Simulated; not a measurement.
# AlGaAs2: random displacements

The task, for AlGaAs2: see what random moves of the atoms cost.

Program: an electronic-structure code. Level of theory: DFT r2SCAN, scalar-relativistic, plane waves, PAW. These are calculated values, not measurements.

**1. The structure to begin with**

Symmetry: R3m, No. 160, trigonal system. Conventional cell: a = 4.011 Å, b = 4.011 Å, c = 19.638 Å, α = 90.00°, β = 90.00°, γ = 120.00°. Al (site symmetry 3m) has 4 As at 2.45 to 2.46 Å as nearest neighbours. Ga (site symmetry 3m) has 4 As at 2.46 Å as nearest neighbours. As (site symmetry 3m) is surrounded by 1 Al at 2.46 Å and 3 Ga at 2.46 Å. As (site symmetry 3m) is surrounded by 3 Al at 2.45 Å and 1 Ga at 2.46 Å.

Coordinates:

```cif
data_structure
_symmetry_space_group_name_H-M 'R3m:H'
_symmetry_Int_Tables_number 160
_cell_length_a 4.0113
_cell_length_b 4.0113
_cell_length_c 19.6376
_cell_angle_alpha 90.000
_cell_angle_beta 90.000
_cell_angle_gamma 120.000
_cell_volume 273.65
loop_
_atom_site_label
_atom_site_type_symbol
_atom_site_symmetry_multiplicity
_atom_site_Wyckoff_symbol
_atom_site_fract_x
_atom_site_fract_y
_atom_site_fract_z
_atom_site_occupancy
Al1 Al 3 a 0.00000 0.00000 0.00024 1
Ga1 Ga 3 a 0.33333 0.66667 0.16654 1
As1 As 3 a 0.66667 0.33333 0.20849 1
As2 As 3 a 0.33333 0.66667 0.04140 1
```

The structure comes from the Materials Project (structure only).

**2. A first look at the start**

input.yaml reads:

```yaml
crystal:
  lattice:
    - [2.0056614335, 1.1579691685, 6.5458783057]
    - [-2.0056614335, 1.1579691685, 6.5458783057]
    - [0.0, -2.3159383371, 6.5458783057]
  atoms:
    - { symbol: Al, position: [0.99975888, 0.99975888, 0.99975888] }
    - { symbol: Ga, position: [0.50012895, 0.50012895, 0.50012895] }
    - { symbol: As, position: [0.12484424, 0.12484424, 0.12484424] }
    - { symbol: As, position: [0.62526893, 0.62526893, 0.62526893] }
basis:
  ecutwfc: 500
kpoints:
  mp_grid: { grid: [6, 6, 6] }
hamiltonian:
  xc: r2scan
scf:
  occupations: { method: gaussian, width: 0.1 }
output:
  forces: true
  stress: true
  eigenvalues: true
```

Command:

```sh
> dft run input.yaml --threads 2 --pin off --max-ram 5120MiB --backend cpu --events-out ev --progress --plain --runs-dir out
```

The program printed, cut to the lines that bear on the results:

```text
Warning: RAYON_NUM_THREADS=2 ignored (pool sized by the plan → 2); use --threads N
[...]
Pseudopotentials: kind: paw
Pseudopotential: Al, paw, valence charge 3, recommended cutoff 500 eV (meta_gga), Al.paw
Pseudopotential: Ga, paw, valence charge 13, recommended cutoff 500 eV (meta_gga), Ga.paw
Pseudopotential: As, paw, valence charge 15, recommended cutoff 500 eV (meta_gga), As.paw
Functional definition: r2SCAN
[...]
Crystal: 4 atoms, lattice volume = 91.217 Å³
Basis set: ecut = 500 eV, 2309 PW (Γ), FFT grids on a1−a3, a2−a3, a3, exchange–correlation on 120×120×216 points (64 copies of the dense FFT grid, shifted against one another)
Bands: 28, of which v1, the nominal top of the filled ones, is band 23 counted from 1 (22 counted from 0)
Symmetry: 6 space group operations
Space group: R3m (ITA 160), of the structure as read, at distance tolerance 4.5e-5 Å
k-points: 32 of 216 (time reversal used)
[...]
SCF iter   1: F=—  HF=-14061.947021 eV  |F-HF|=—  |Δ(HF+E_count)|=         —  Δρ=6.17e-3  dr2=2.55e-2  dr2_τ=1.32e-2  ethr=1.77e-3  ⟨swp⟩=6.0  Hψ=3786  notcnv=0
[...]
SCF iter   8: F=-14061.975201 eV  HF=-14061.975201 eV  |F-HF|=3.89e-9  |Δ(HF+E_count)|=   5.58e-8  Δρ=2.82e-6  dr2=1.01e-8  dr2_τ=1.60e-10  ethr=2.17e-10  ⟨swp⟩=5.2  Hψ=3558  notcnv=0
[...]
SCF converged after 8 iterations
Free energy (F): -14061.975201 eV
[...]
E sigma→0 (E₀):  -14061.975201 eV
Fermi energy:    7.637258 eV
[...]
--- Forces (eV/Å), atoms counted from 1 ---
  atom   1  Al     0.00000000     0.00000000    -0.02046035
  atom   2  Ga     0.00000000    -0.00000000     0.01337905
  atom   3  As     0.00000000    -0.00000000     0.01152602
  atom   4  As     0.00000000     0.00000000    -0.00443401
[...]
--- Stress (GPa, compression-positive) ---
        0.087884       0.000000       0.000000
        0.000000       0.087884       0.000000
        0.000000       0.000000       0.039833
  P = ⅓ Tr σ = 0.0719 GPa (0.719 kbar)
--- Band table (eV; the first three rows and the last of 32) ---
  k-point 0: bands = ["-28.5013", "-28.5013", "-28.4802", "-28.4760", "-28.4760", "-28.3409", "-28.3271", "-28.3271", "-28.3078", "-28.3078", "-8.0935", "-8.0386", "-8.0386", "-7.9661", "-7.9661", "-5.7710", "-4.0995", "0.7346", "5.9202", "5.9202", "6.9427", "6.9633", "6.9633", "8.3059", [...]
[...]
```

Run time: 14 s. Hardware: 2 threads of Intel Xeon at 2.50GHz (Skylake/Cascade Lake), shared host; peak memory 0.58 GiB.

No relaxation comes first: the listed cell is the starting point.

**3. Zero of the scan**

Changes to input.yaml since step 2:

```diff
@@ -13,3 +13,3 @@
 kpoints:
-  mp_grid: { grid: [6, 6, 6] }
+  mp_grid: { grid: [12, 12, 12] }
 hamiltonian:
@@ -17,3 +17,3 @@
 scf:
-  occupations: { method: gaussian, width: 0.1 }
+  occupations: { method: gaussian, width: 0.05 }
 output:
@@ -22 +22,5 @@
   eigenvalues: true
+  write_density: true
+  write_potential: true
+  elf: true
+  volumetric_format: npy
```

Command:

```sh
> dft run input.yaml --threads 2 --pin off --max-ram 5120MiB --backend cpu --events-out ev --progress --plain --runs-dir out
```

The program printed:

```text
Warning: RAYON_NUM_THREADS=2 ignored (pool sized by the plan → 2); use --threads N
basis.fft_grid_basis auto: the FFT boxes are laid along the combinations [[1, -1, 0], [0, 1, 0], [0, -1, 1]] of the cell's own vectors, 4.011, 6.943 and 4.011 Å long. The dense box has 30×54×30 points. Along the cell's own vectors, as sized, it would have 54×54×54, 3.24 times as many. Of the 6 symmetry operations that the crystal satisfies within crystal.symmetry.tolerance (time reversal apart; of a slab, those that keep its plane) the dense box along the cell's own vectors carries 6, and the one as laid loses 4 of those. basis.fft_grid_basis: typed keeps the cell's own vectors: state it where this run's energies or levels are differenced outside the engine with another run's, or held beside a run that keeps those vectors. Those combinations have planes normal to reciprocal vector 3, as the cell's own vectors have. Each planar average written beside output.write_density, output.write_potential has a row for each plane of the box: 30. The volumetric files lie along those combinations, not along the cell's own vectors: a cube or XSF file states them, and fields.json those of NumPy files.
Engine: dft, x86_64-unknown-linux-gnu
[... 5 set-up lines as earlier in the session ...]
  parameter k0 = 0.174
  parameter k1 = 0.065
  parameter a1 = 4.9479
  exchange = r2scan_x(k0 = k0, k1 = k1, a1 = a1)
  correlation = r2scan_c
Crystal: 4 atoms, lattice volume = 91.217 Å³
Basis set: ecut = 500 eV, 2309 PW (Γ), FFT grids on a1−a2, a2, −a2+a3, exchange–correlation on 120×216×120 points (64 copies of the dense FFT grid, shifted against one another)
Bands: 28, of which v1, the nominal top of the filled ones, is band 23 counted from 1 (22 counted from 0)
[... 2 set-up lines as earlier in the session ...]
k-points: 189 of 1728 (time reversal used)
Non-local potential: Al, projectors of the file, l = 0: 2, l = 1: 2, l = 2: 1
Non-local potential: Ga, projectors of the file, l = 0: 2, l = 1: 2, l = 2: 3, l = 3: 1
Non-local potential: As, projectors of the file, l = 0: 2, l = 1: 2, l = 2: 3, l = 3: 1
PAW form: soft (Blöchl's): semilocal exchange-correlation on the pseudo side does not see the compensation charge
PAW frozen core: Al, regenerated for the run's functional (the file was generated under x = pbe(κ = 0.804, μ = 0.2195149727645171), c = pbe(β = 0.06672455060314922))
PAW frozen core: Ga, regenerated for the run's functional (the file was generated under x = pbe(κ = 0.804, μ = 0.2195149727645171), c = pbe(β = 0.06672455060314922))
PAW frozen core: As, regenerated for the run's functional (the file was generated under x = pbe(κ = 0.804, μ = 0.2195149727645171), c = pbe(β = 0.06672455060314922))
PAW one-centre angular grid: Al, 302 points (default); XC on 160 Gauss nodes
PAW one-centre angular grid: Ga, 590 points (default); XC on 160 Gauss nodes
PAW one-centre angular grid: As, 590 points (default); XC on 160 Gauss nodes
Initial density: superposition of atomic densities (neutral atoms: chi_scale 0, normalization atom), corrected by the library's trained network
Initial wavefunctions: pseudopotential atomic-orbital guess
Functional: x = r2scan, c = r2scan; τ floored in thin density (d = 2e-4 eV/Å³)
SCF iter   1: F=—  HF=-14061.961959 eV  |F-HF|=—  |Δ(HF+E_count)|=         —  Δρ=6.08e-3  dr2=2.49e-2  dr2_τ=1.31e-2  ethr=1.77e-3  ⟨swp⟩=6.3  Hψ=23270  notcnv=0
preconditioner: auto → Resta (q_TF=auto, 2.434 Å⁻¹)  ε∞=3.2  [insulator: Δε(μ)=1.267 eV  Ē_g=13.329 eV  σ=0.050 eV  W_gap=1.00  n_scr=28 (ndim 8)  ℏωp=19.8 eV  f_vac=0.038  D(μ)=0.00/eV (n_scr^D=0)  ε∞_Penn≈3.2]
SCF iter   2: F=—  HF=-14061.990576 eV  |F-HF|=—  |Δ(HF+E_count)|=   2.86e-2  Δρ=2.01e-3  dr2=4.62e-3  dr2_τ=5.78e-5  ethr=5.42e-5  ⟨swp⟩=2.0  Hψ=11910  notcnv=0  defer=189
SCF iter   3: F=—  HF=-14061.989842 eV  |F-HF|=—  |Δ(HF+E_count)|=   7.34e-4  Δρ=1.51e-3  dr2=1.79e-3  dr2_τ=1.25e-5  ethr=1.00e-5  ⟨swp⟩=2.0  Hψ=6498  notcnv=0  defer=189
SCF iter   4: F=—  HF=-14061.989738 eV  |F-HF|=—  |Δ(HF+E_count)|=   1.04e-4  Δρ=2.56e-4  dr2=5.17e-5  dr2_τ=1.87e-6  ethr=3.90e-6  ⟨swp⟩=3.0  Hψ=9396  notcnv=0  defer=189
SCF iter   5: F=—  HF=-14061.989725 eV  |F-HF|=—  |Δ(HF+E_count)|=   1.28e-5  Δρ=1.29e-4  dr2=1.35e-5  dr2_τ=2.50e-7  ethr=1.12e-7  ⟨swp⟩=2.0  Hψ=9473  notcnv=0  defer=189
SCF iter   6: F=—  HF=-14061.989730 eV  |F-HF|=—  |Δ(HF+E_count)|=   4.94e-6  Δρ=3.69e-5  dr2=2.16e-6  dr2_τ=2.33e-8  ethr=2.94e-8  ⟨swp⟩=2.1  Hψ=6656  notcnv=0  defer=189
SCF iter   7: F=—  HF=-14061.989730 eV  |F-HF|=—  |Δ(HF+E_count)|=   5.47e-7  Δρ=1.08e-5  dr2=1.72e-7  dr2_τ=9.91e-10  ethr=4.70e-9  ⟨swp⟩=2.0  Hψ=6328  notcnv=0  defer=189
SCF iter   8: F=-14061.989731 eV  HF=-14061.989731 eV  |F-HF|=4.99e-9  |Δ(HF+E_count)|=   5.12e-8  Δρ=2.76e-6  dr2=9.62e-9  dr2_τ=1.65e-10  ethr=2.17e-10  ⟨swp⟩=12.9  Hψ=39174  notcnv=0
SCF 1 converged in 8 iterations: F = -14061.989731 eV  dr2 = 9.62e-9
SCF converged after 8 iterations
Free energy (F): -14061.989731 eV
Harris-Foulkes:  -14061.989731 eV  (|F-HF|=4.99e-9)
Internal energy: -14061.989731 eV  (E = F + TS)
E sigma→0 (E₀):  -14061.989731 eV
Fermi energy:    7.632295 eV
--- Per-component energies (eV) ---
  E_band       = -618.768235
  E_kinetic    = 345.267577
  E_local      = -6401.346053  (includes V_loc(G=0)·N_el)
  E_nonlocal   = -902.929884
  E_hartree    = 3288.346505
  E_xc         = -247.729688
  E_vxc        = -259.439614  (∫ρ·V_xc dr)
  E_paw        = -6173.456161  (= ΣΔE_a)
  E_vpaw       = 9.938908  (= ΣTr[D̂ρ^β])
  E_aug_tail   = -0.000051  (compensation charges beyond the density's cutoff)
  E_vtau       = 13.048093  (kinetic-family band-sum trace: ∫τ·v_τ [+ j·A + Jᵃ·Aᵃ] dr)
  E_ewald      = -3966.513982
  E_core_change = -3.627993  (= ΣΔE_core)
  E_smearing   = -0.000000  (= −TS)
  E_closure    = -0.000000  (closes the sum)
  Σ components = -14061.989731   (vs F -14061.989731, Δ=0.00e0)
--- Forces (eV/Å), atoms counted from 1 ---
  atom   1  Al     0.00000000     0.00000000    -0.01980922
  atom   2  Ga     0.00000000    -0.00000000     0.01461763
  atom   3  As     0.00000000    -0.00000000     0.01311102
  atom   4  As     0.00000000     0.00000000    -0.00790850
  max |Σ_I F_I| component: 1.09e-5 eV/Å
--- Stress (GPa, compression-positive) ---
        0.051371       0.000000       0.000000
        0.000000       0.051371      -0.000000
        0.000000      -0.000000       0.114477
  P = ⅓ Tr σ = 0.0724 GPa (0.724 kbar)
--- Band table (eV; the first three rows and the last of 189) ---
  k-point 0: bands = ["-28.5116", "-28.5116", "-28.4883", "-28.4848", "-28.4848", "-28.3454", "-28.3322", "-28.3322", "-28.3136", "-28.3136", "-8.0912", "-8.0373", "-8.0373", "-7.9641", "-7.9641", "-5.7744", "-4.1032", "0.7331", "5.9180", "5.9180", "6.9394", "6.9602", "6.9602", "8.3031", "9.4248", "11.3217", "11.3217", "11.3273"]
  k-point 1: bands = ["-28.5116", "-28.5115", "-28.4882", "-28.4848", "-28.4848", "-28.3454", "-28.3322", "-28.3322", "-28.3136", "-28.3135", "-8.0915", "-8.0396", "-8.0353", "-7.9651", "-7.9640", "-5.7020", "-4.0581", "0.7872", "5.3666", "5.8279", "6.1640", "6.7857", "6.8280", "8.9932", "9.9070", "11.1919", "11.5807", "11.5889"]
  k-point 2: bands = ["-28.5116", "-28.5112", "-28.4881", "-28.4849", "-28.4848", "-28.3452", "-28.3323", "-28.3322", "-28.3136", "-28.3132", "-8.0940", "-8.0438", "-8.0302", "-7.9677", "-7.9634", "-5.4898", "-3.9326", "0.9282", "4.3532", "4.9398", "5.6077", "6.3796", "6.4844", "9.7281", "10.4604", "10.9950", "12.0133", "12.2085"]
  k-point 188: bands = ["-28.5116", "-28.5116", "-28.4883", "-28.4848", "-28.4848", "-28.3454", "-28.3322", "-28.3322", "-28.3136", "-28.3136", "-8.0932", "-8.0373", "-8.0373", "-7.9641", "-7.9641", "-5.2601", "-4.9441", "2.8547", "3.4979", "6.2028", "6.2028", "6.5081", "6.5081", "8.9903", "9.8131", "12.0127", "12.0127", "12.1686"]
```

Wall time 1.8 min (2 threads of Intel Xeon at 2.50GHz (Skylake/Cascade Lake), shared host); peak memory 0.87 GiB.

The maps below are laid out on this run's own conventional cell (a, b, c = 4.011, 4.011, 19.638 Å).

Density in a lattice plane of the grid's cell (edges 4.01 and 19.64 Å, at 0.333 of the third edge), which holds Al and Ga and As.

Values in e/Å³, 12 rows by 6 columns:
```
 0.10  0.04  0.10  0.43  1.03  0.44
 0.21  0.16  0.22  1.28 41.19  1.69
 0.10  0.14  0.10  0.06  0.05  0.06
 0.20  0.34  0.20  0.06  0.03  0.06
 0.10  0.17  0.10  0.03  0.02  0.03
 0.21  0.19  0.21  0.42  0.78  0.43
 0.10  0.04  0.10  0.45  1.10  0.45
 0.20  0.17  0.20  0.15  0.06  0.15
 0.10  0.14  0.10  0.06  0.04  0.06
 0.21  0.38  0.22  0.06  0.02  0.06
 0.10  0.17  0.10  0.03  0.02  0.03
 0.20  0.12  0.20  0.44  0.81  0.45
```
Columns run along the first of these edges and rows up along the second, over one cell in 6 and 12 even steps from the bottom left corner. Atoms in the plane (fractional): Al at (0.67, 0.33), Ga at (0.67, 0.83), As at (0.67, 0.46), As at (0.67, 0.96).

ELF in the same plane.

Ten even steps from '0' (0.01) to '9' (0.91):
```
727616
202787
333202
767212
353101
232000
898202
575001
121000
525767
626615
202898
545101
878606
343101
232000
676101
575000
131010
737767
```
Columns run along the first of these edges and rows up along the second, over one cell in 6 and 20 even steps from the bottom left corner. Atoms in the plane (fractional): Al at (0.67, 0.33), Ga at (0.67, 0.83), As at (0.67, 0.46), As at (0.67, 0.96).

Both are smooth fields of the valence electrons: close to the nuclei they are not physical.

The highest ELF values outside the cores: 0.93 on the Al–As line, 1.0 Å from Al; 0.80 on the As–Ga line, 1.1 Å from As.

Reference values: F = -14061.9897 eV; pressure 0.07 GPa; largest force 0.020 eV/Å; gap on the mesh 1.34 eV.

**4. Next: random displacements**

All atoms are moved at random with no net shift, in some cells together with a random strain.

(Part 1 of 2 ends here.)
